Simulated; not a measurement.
# TaRu: energy landscapes, part 2 of 2

This session takes TaRu and sets out to map the energy of atom 2 (Ru) over a plane and compute energies and forces of randomly disturbed cells.

DFT PBEsol, scalar-relativistic, plane waves, PAW. The steps go on from the part before.

## 10. The reference: the undisturbed cell on the scan's mesh

Input file input.yaml:

```yaml
crystal:
  lattice:
    - [3.0234565505, -3.0234565505, 3.3872292745]
    - [-3.0234565505, -3.0234565505, -3.3872292745]
    - [3.0234565505, 3.0234565505, -3.3872292745]
  atoms:
    - { symbol: Ta, position: [0.5, 1.0, 1.0] }
    - { symbol: Ta, position: [0.0, 1.0, 0.5] }
    - { symbol: Ta, position: [0.0, 0.5, 1.0] }
    - { symbol: Ta, position: [0.5, 0.5, 0.5] }
    - { symbol: Ru, position: [0.5, 0.5, 0.0] }
    - { symbol: Ru, position: [0.0, 0.5, 0.5] }
    - { symbol: Ru, position: [0.0, 1.0, 0.0] }
    - { symbol: Ru, position: [0.5, 1.0, 0.5] }
basis:
  ecutwfc: 420
kpoints:
  mp_grid: { grid: [14, 14, 14] }
hamiltonian:
  xc: pbesol
scf:
  occupations: { method: gaussian, width: 0.15 }
output:
  forces: true
  stress: true
  eigenvalues: true
```

The run is started by

```bash
dft run input.yaml --threads 2 --pin off --max-ram 5120MiB --backend cpu --events-out ev --progress --plain --runs-dir out
```

What it wrote (excerpt; [...] marks lines left out):

```text
Warning: RAYON_NUM_THREADS=2 ignored (pool sized by the plan → 2); use --threads N
[...]
Pseudopotentials: kind: paw
Pseudopotential: Ta, paw, valence charge 13, recommended cutoff 420 eV (normal), Ta.paw
Pseudopotential: Ru, paw, valence charge 16, recommended cutoff 420 eV (normal), Ru.paw
Functional definition: PBEsol
[...]
Crystal: 8 atoms, lattice volume = 123.855 Å³
Basis set: ecut = 420 eV, 2403 PW (Γ), exchange–correlation on 80×80×80 points (8 copies of the dense FFT grid, shifted against one another)
Bands: 70, of which v1, the nominal top of the filled ones, is band 58 counted from 1 (57 counted from 0)
Symmetry: 64 space group operations
Space group: P4/mmm (ITA 123), of the structure as read, at distance tolerance 5.0e-5 Å
k-points: 244 of 2744
[...]
SCF iter   1: F=—  HF=-62494.409852 eV  |F-HF|=—  |Δ(HF+E_count)|=         —  Δρ=9.20e-3  dr2=1.22e-1  ethr=1.77e-3  ⟨swp⟩=4.8  Hψ=55513  notcnv=0
[...]
SCF converged after 6 iterations
Free energy (F): -62494.391760 eV
[...]
E sigma→0 (E₀):  -62494.347389 eV
Entropy (-TS):   -0.088742 eV (-11.093 meV/atom)
Fermi energy:    21.760540 eV
[...]
--- Forces (eV/Å), atoms counted from 1 ---
  atom   1  Ta     0.00000000     0.00000000    -0.00000000
  atom   2  Ta     0.00000000     0.00000000     0.00000000
  atom   3  Ta     0.00000000     0.00000000     0.00000000
  atom   4  Ta     0.00000000     0.00000000     0.00000000
  atom   5  Ru    -0.00000000     0.00000000    -0.00000000
  atom   6  Ru    -0.00000000    -0.00000000    -0.00000000
  atom   7  Ru    -0.00000000    -0.00000000    -0.00000000
  atom   8  Ru    -0.00000000    -0.00000000     0.00000000
[...]
--- Stress (GPa, compression-positive) ---
        0.177018       0.000000       0.000000
       -0.000000       0.177018      -0.000000
       -0.000000       0.000000       0.023946
  P = ⅓ Tr σ = 0.1260 GPa (1.260 kbar)
--- Band table (eV; the first three rows and the last of 244) ---
[...]
```

Wall time 24 s (2 threads of Intel Xeon 6975P-C (Granite Rapids), shared host); peak memory 1.5 GiB.

The cell is repeated 4 times, 8 atoms in all. The reference gives a free energy of -62494.3918 eV, pressure 0.13 GPa, largest force 0.000 eV/Å and gap on the mesh none (metal).

## 11. Setting up random displacements

All atoms are moved at random with no net shift, in some cells together with a random strain.

## 12. At rms move = 0.223 Å

Input file input.yaml:

```yaml
crystal:
  lattice:
    - [3.0234565505, -3.0234565505, 3.3872292745]
    - [-3.0234565505, -3.0234565505, -3.3872292745]
    - [3.0234565505, 3.0234565505, -3.3872292745]
  atoms:
    - { symbol: Ta, position: [0.5481103015, 1.0566737013, 1.0425885991] }
    - { symbol: Ta, position: [-0.0084881198, 1.0248952488, 0.5545345586] }
    - { symbol: Ta, position: [0.0311009877, 0.5204686457, 1.0425372399] }
    - { symbol: Ta, position: [0.4955214684, 0.5068429481, 0.4449291794] }
    - { symbol: Ru, position: [0.4979225385, 0.4798652621, -0.0138961992] }
    - { symbol: Ru, position: [-0.014277397, 0.4764174891, 0.4750184906] }
    - { symbol: Ru, position: [-0.0244014849, 0.9622533536, -0.0140634682] }
    - { symbol: Ru, position: [0.4745117056, 0.9725833513, 0.4683515998] }
basis:
  ecutwfc: 420
kpoints:
  mp_grid: { grid: [14, 14, 14] }
hamiltonian:
  xc: pbesol
scf:
  occupations: { method: gaussian, width: 0.15 }
output:
  forces: true
  stress: true
  eigenvalues: true
```

The run is started by

```bash
dft run input.yaml --threads 2 --pin off --max-ram 5120MiB --backend cpu --events-out ev --progress --plain --runs-dir out
```

What it wrote:

```text
Warning: RAYON_NUM_THREADS=2 ignored (pool sized by the plan → 2); use --threads N
Engine: dft, x86_64-unknown-linux-gnu
Pseudopotentials: kind: paw
Pseudopotential: Ta, paw, valence charge 13, recommended cutoff 420 eV (normal), Ta.paw
Pseudopotential: Ru, paw, valence charge 16, recommended cutoff 420 eV (normal), Ru.paw
Functional definition: PBEsol
  exchange = pbesol_x
  correlation = pbesol_c
Crystal: 8 atoms, lattice volume = 123.855 Å³
Basis set: ecut = 420 eV, 2403 PW (Γ), exchange–correlation on 80×80×80 points (8 copies of the dense FFT grid, shifted against one another)
Bands: 70, of which v1, the nominal top of the filled ones, is band 58 counted from 1 (57 counted from 0)
Symmetry: 1 space group operations
Space group: P1 (ITA 1), of the structure as read, at distance tolerance 5.0e-5 Å
k-points: 1376 of 2744 (time reversal used)
Non-local potential: Ta, projectors of the file, l = 0: 3, l = 1: 2, l = 2: 2, l = 3: 1
Non-local potential: Ru, projectors of the file, l = 0: 3, l = 1: 2, l = 2: 2, l = 3: 1
PAW form: soft (Blöchl's): semilocal exchange-correlation on the pseudo side does not see the compensation charge
PAW frozen core: Ta, regenerated for the run's functional, and the local potential with it (the file was generated under x = pbe(κ = 0.804, μ = 0.2195149727645171), c = pbe(β = 0.06672455060314922))
PAW frozen core: Ru, regenerated for the run's functional, and the local potential with it (the file was generated under x = pbe(κ = 0.804, μ = 0.2195149727645171), c = pbe(β = 0.06672455060314922))
PAW one-centre angular grid: Ta, 590 points (default); XC on 64 Gauss nodes
PAW one-centre angular grid: Ru, 590 points (default); XC on 64 Gauss nodes
Initial density: superposition of atomic densities (neutral atoms: chi_scale 0, normalization atom), corrected by the library's trained network
Initial wavefunctions: pseudopotential atomic-orbital guess
Functional: x = pbesol(κ = 0.804, μ = 0.12345679012345678), c = pbesol(β = 0.046)
SCF iter   1: F=—  HF=-62492.133187 eV  |F-HF|=—  |Δ(HF+E_count)|=         —  Δρ=1.32e-2  dr2=3.06e-1  ethr=1.77e-3  ⟨swp⟩=5.1  Hψ=371053  notcnv=0
preconditioner: auto → Kerker (q_TF=auto, 2.699 Å⁻¹)  [metal: Δε(μ)=0.001 eV  Ē_g=4.920 eV  σ=0.150 eV  W_gap=0.00  n_scr=42 (ndim 8)  ℏωp=24.1 eV  f_vac=0.000  D(μ)=7.16/eV (n_scr^D=62)]
the mixing steps aren't corrected for partly filled atomic shells, since the memory limit or a GPU had no room for it. The iterations and, of several solutions, the one reached can differ
SCF iter   2: F=—  HF=-62492.097382 eV  |F-HF|=—  |Δ(HF+E_count)|=   3.58e-2  Δρ=5.49e-3  dr2=4.60e-2  ethr=2.64e-4  ⟨swp⟩=3.4  Hψ=202864  notcnv=0
SCF iter   3: F=—  HF=-62492.093817 eV  |F-HF|=—  |Δ(HF+E_count)|=   3.57e-3  Δρ=2.53e-3  dr2=5.24e-3  ethr=3.97e-5  ⟨swp⟩=3.0  Hψ=189146  notcnv=0
SCF iter   4: F=—  HF=-62492.093462 eV  |F-HF|=—  |Δ(HF+E_count)|=   3.55e-4  Δρ=1.22e-3  dr2=3.34e-3  ethr=4.52e-6  ⟨swp⟩=3.7  Hψ=228456  notcnv=0
SCF iter   5: F=—  HF=-62492.093116 eV  |F-HF|=—  |Δ(HF+E_count)|=   3.46e-4  Δρ=4.42e-4  dr2=4.00e-4  ethr=2.88e-6  ⟨swp⟩=2.6  Hψ=179545  notcnv=0
SCF iter   6: F=—  HF=-62492.093084 eV  |F-HF|=—  |Δ(HF+E_count)|=   3.20e-5  Δρ=1.79e-4  dr2=5.33e-5  ethr=3.44e-7  ⟨swp⟩=4.0  Hψ=218755  notcnv=0
SCF iter   7: F=—  HF=-62492.093079 eV  |F-HF|=—  |Δ(HF+E_count)|=   4.89e-6  Δρ=1.09e-4  dr2=2.72e-5  ethr=4.60e-8  ⟨swp⟩=3.0  Hψ=194227  notcnv=0
iter 8 solved again at ethr=9.04e-10 eV; its pass at ethr=2.35e-8 eV (dr2=1.05e-6 eV) is discarded
SCF iter   8: F=—  HF=-62492.093076 eV  |F-HF|=—  |Δ(HF+E_count)|=   2.48e-6  Δρ=2.67e-5  dr2=9.21e-7  ethr=9.04e-10  ⟨swp⟩=4.0  Hψ=400336  notcnv=0
eigensolver tolerance schedule: the retry pair's looser diagonalisation over-reported the residual by 0.14 of it (diagonalisation noise at 0.14 of the residual, at the tolerance the schedule requests for it); recorded, not acted on — ethr = c·dr2/N_el stays at c = 1.0e-1
Error: SIGTERM received: cancelled by the caller after 8 completed SCF iterations
```

Run time: 5.2 min. Hardware: 2 threads of Intel Xeon 6975P-C (Granite Rapids), shared host.

It was stopped at the time limit.

## 13. Point rms move = 0.052 Å

Input file input.yaml:

```yaml
crystal:
  lattice:
    - [3.0362896119, -2.9529394355, 3.3711928279]
    - [-3.1027213794, -3.0019987623, -3.3556861069]
    - [3.0562501555, 3.019371203, -3.329712398]
  atoms:
    - { symbol: Ta, position: [0.5086928338, 1.0104106203, 1.0043780384] }
    - { symbol: Ta, position: [-0.0080517977, 0.993233359, 0.496417039] }
    - { symbol: Ta, position: [-0.0007042097, 0.5007483002, 1.004154273] }
    - { symbol: Ta, position: [0.4927136464, 0.5033733066, 0.4858605515] }
    - { symbol: Ru, position: [0.5053844117, 0.4939963817, 0.0002051925] }
    - { symbol: Ru, position: [0.0020614296, 0.4907109395, 0.504314295] }
    - { symbol: Ru, position: [-5.7727e-05, 0.997199726, -0.0004650725] }
    - { symbol: Ru, position: [0.4999614129, 1.0103273668, 0.5051356831] }
basis:
  ecutwfc: 420
kpoints:
  mp_grid: { grid: [14, 14, 14] }
hamiltonian:
  xc: pbesol
scf:
  occupations: { method: gaussian, width: 0.15 }
output:
  forces: true
  stress: true
  eigenvalues: true
```

The run is started by

```bash
dft run input.yaml --threads 2 --pin off --max-ram 5120MiB --backend cpu --events-out ev --progress --plain --runs-dir out
```

What it wrote:

```text
Warning: RAYON_NUM_THREADS=2 ignored (pool sized by the plan → 2); use --threads N
Engine: dft, x86_64-unknown-linux-gnu
Pseudopotentials: kind: paw
Pseudopotential: Ta, paw, valence charge 13, recommended cutoff 420 eV (normal), Ta.paw
Pseudopotential: Ru, paw, valence charge 16, recommended cutoff 420 eV (normal), Ru.paw
Functional definition: PBEsol
  exchange = pbesol_x
  correlation = pbesol_c
Crystal: 8 atoms, lattice volume = 121.254 Å³
Basis set: ecut = 420 eV, 2337 PW (Γ), exchange–correlation on 80×80×80 points (8 copies of the dense FFT grid, shifted against one another)
Bands: 70, of which v1, the nominal top of the filled ones, is band 58 counted from 1 (57 counted from 0)
Symmetry: 1 space group operations
Space group: P1 (ITA 1), of the structure as read, at distance tolerance 4.9e-5 Å
k-points: 1376 of 2744 (time reversal used)
Non-local potential: Ta, projectors of the file, l = 0: 3, l = 1: 2, l = 2: 2, l = 3: 1
Non-local potential: Ru, projectors of the file, l = 0: 3, l = 1: 2, l = 2: 2, l = 3: 1
PAW form: soft (Blöchl's): semilocal exchange-correlation on the pseudo side does not see the compensation charge
PAW frozen core: Ta, regenerated for the run's functional, and the local potential with it (the file was generated under x = pbe(κ = 0.804, μ = 0.2195149727645171), c = pbe(β = 0.06672455060314922))
PAW frozen core: Ru, regenerated for the run's functional, and the local potential with it (the file was generated under x = pbe(κ = 0.804, μ = 0.2195149727645171), c = pbe(β = 0.06672455060314922))
PAW one-centre angular grid: Ta, 590 points (default); XC on 64 Gauss nodes
PAW one-centre angular grid: Ru, 590 points (default); XC on 64 Gauss nodes
Initial density: superposition of atomic densities (neutral atoms: chi_scale 0, normalization atom), corrected by the library's trained network
Initial wavefunctions: pseudopotential atomic-orbital guess
Functional: x = pbesol(κ = 0.804, μ = 0.12345679012345678), c = pbesol(β = 0.046)
SCF iter   1: F=—  HF=-62494.242079 eV  |F-HF|=—  |Δ(HF+E_count)|=         —  Δρ=1.04e-2  dr2=1.51e-1  ethr=1.77e-3  ⟨swp⟩=5.1  Hψ=365901  notcnv=0
preconditioner: auto → Kerker (q_TF=auto, 2.708 Å⁻¹)  [metal: Δε(μ)=0.000 eV  Ē_g=4.874 eV  σ=0.150 eV  W_gap=0.00  n_scr=42 (ndim 8)  ℏωp=24.3 eV  f_vac=0.000  D(μ)=7.56/eV (n_scr^D=78)]
SCF iter   2: F=—  HF=-62494.222238 eV  |F-HF|=—  |Δ(HF+E_count)|=   1.98e-2  Δρ=4.56e-3  dr2=2.94e-2  ethr=1.31e-4  ⟨swp⟩=2.0  Hψ=178503  notcnv=0
```

Run time: 2.6 min. Hardware: 2 threads of Intel Xeon 6975P-C (Granite Rapids), shared host.

It was stopped at the time limit.

## 14. Summary of results

The summary covers parts 1 to 2.

| quantity | value |
| --- | --- |
| highest point (one atom moved over a plane) | 3.054 eV/cell at (p, q) = (-0.600, -0.600) |
| lowest point away from the origin (one atom moved over a plane) | 0.241 eV/cell at (-0.300, 0.000) |

One atom moved over a plane: the undisturbed cell is the lowest computed point. Random displacements: this part did not finish, so it gives no result. Spin-orbit coupling is left out for Ta.
